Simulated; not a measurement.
**Ga2AsP: substituted relatives**

What happens to the structure of Ga2AsP under Ga → Fe? Each swap replaces an element on all its sites; cell and atoms are relaxed again.

Program: an electronic-structure code. Level of theory: DFT PBEsol, scalar-relativistic, plane waves, PAW. These are calculated values, not measurements.

1 further run of the same task is left out (set aside as unsound or not needed).

## Step 1: The structure to begin with

Symmetry: R3m, No. 160, trigonal system. The conventional cell has a = 3.922 Å, b = 3.922 Å, c = 19.226 Å, α = 90.00°, β = 90.00°, γ = 120.00°. Ga (site symmetry 3m) has 3 P at 2.39 Å and 1 As at 2.45 Å as nearest neighbours. Around Ga (site symmetry 3m) lie 1 P at 2.36 Å and 3 As at 2.42 Å. Around P (site symmetry 3m) lie 4 Ga at 2.36 to 2.39 Å. Around As (site symmetry 3m) lie 4 Ga at 2.42 to 2.45 Å.

As a file:

```cif
data_structure
_symmetry_space_group_name_H-M 'R3m:H'
_symmetry_Int_Tables_number 160
_cell_length_a 3.9222
_cell_length_b 3.9222
_cell_length_c 19.2259
_cell_angle_alpha 90.000
_cell_angle_beta 90.000
_cell_angle_gamma 120.000
_cell_volume 256.13
loop_
_atom_site_label
_atom_site_type_symbol
_atom_site_symmetry_multiplicity
_atom_site_Wyckoff_symbol
_atom_site_fract_x
_atom_site_fract_y
_atom_site_fract_z
_atom_site_occupancy
Ga1 Ga 3 a 0.00000 0.00000 0.00250 1
Ga2 Ga 3 a 0.33333 0.66667 0.16409 1
P1 P 3 a 0.33333 0.66667 0.04156 1
As1 As 3 a 0.66667 0.33333 0.20853 1
```

It goes back to an entry of the Materials Project, which need not be the stable form.

This cell was relaxed beforehand with the same method: volume 21.34 Å³/atom, gap on the mesh 0.96 eV.

## Step 2: The substitution Ga → Fe

The start of Fe2AsP: fractional positions of relaxed Ga2AsP, cell scaled by 1.028, a guess from tabulated radii. Atoms that may carry a moment start with parallel spins.

## Step 3: Quick check of gap, pressure and forces (Fe2AsP)

input.yaml

```yaml
crystal:
  lattice:
    - [2.0159371721, 1.163901869, 6.5878964909]
    - [-2.0159371721, 1.163901869, 6.5878964909]
    - [0.0, -2.327803738, 6.5878964909]
  atoms:
    - { symbol: Fe, position: [0.9975033826, 0.9975033826, 0.9975033826], spin: 4.0 }
    - { symbol: Fe, position: [0.502578639, 0.502578639, 0.502578639], spin: 4.0 }
    - { symbol: P, position: [0.6251109483, 0.6251109483, 0.6251109483] }
    - { symbol: As, position: [0.1248070201, 0.1248070201, 0.1248070201] }
basis:
  ecutwfc: 420
kpoints:
  mp_grid: { grid: [6, 6, 6] }
hamiltonian:
  xc: pbesol
scf:
  occupations: { method: gaussian, width: 0.1 }
  lower_state_search: "off"
output:
  forces: true
  stress: true
  eigenvalues: true
  populations: true
magnetization:
  spin_polarized: true
```

Launch:

```console
$ dft run input.yaml --threads 1 --pin off --max-ram 2560MiB --backend cpu --events-out ev --progress --plain --runs-dir out
```

The log of the run, cut to the lines that bear on the results:

```text
[...]
SCF converged after 20 iterations
an eigenvalue changed by more than its tolerance at an iteration that met the thresholds in force, so the SCF went on 1 time: the last check found none over its tolerance
Magnetization: 5.7576 μB (28.8788 up, 23.1212 down)
Absolute magnetization: 6.2255 μB (∫|ρ↑−ρ↓|, with the PAW one-centre terms)
Spin contamination: 0.2665 ħ² per cell (⟨S²⟩ above its minimum at these occupations)
Per-site moments (μB) at R_I (Å): [(2.841054773119218, 1.011641431363007), (2.7175738614251004, 0.9989473359434372), (-0.06686791745137678, 0.9989473359434372), (-0.09328564353005772, 1.0262896156152077)]
Free energy (F): -14448.040730 eV
[...]
--- Forces (eV/Å), atoms counted from 1 ---
  atom   1  Fe    -0.00000000    -0.00000000    -0.36111398
  atom   2  Fe     0.00000000     0.00000000     0.48598460
  atom   3  P      0.00000000     0.00000000    -0.05306788
  atom   4  As     0.00000000    -0.00000000    -0.07180219
[...]
--- Stress (GPa, compression-positive) ---
      -13.680056       0.000000      -0.000000
        0.000000     -13.680056      -0.000000
        0.000000      -0.000000     -13.848274
  P = ⅓ Tr σ = -13.7361 GPa (-137.361 kbar)
--- Band table (eV; the first three rows and the last of 64) ---
[...]
--- Löwdin populations: 4 sites ---
  site symbol       q [e]    m [muB]
     0     Fe     15.2562     2.9654
     1     Fe     15.2902     2.8522
     2      P      5.5797    -0.0015
     3     As     15.5286    -0.0955
  spilling = 0.006643 (of n_electrons = 52.000000)
```

It took 18 s on 1 thread of Intel Xeon 6975P-C (Granite Rapids), shared host; peak memory 0.48 GiB.

Site by site:

```
atom  moment in the atom's sphere (μB)  Löwdin electrons
 Fe1                              2.84             15.26
 Fe2                              2.72             15.29
  P3                             -0.07              5.58
 As4                             -0.09             15.53
```

The Löwdin counts miss 0.35 of the 52 electrons, which the atomic orbitals do not span, so they are no charges.

From the probe: pressure -13.7 GPa, largest force 0.49 eV/Å, gap on this mesh none (metal). Stress or forces are large, so a loose relaxation on a coarse mesh comes first.

(Part 1 of 3 ends here.)
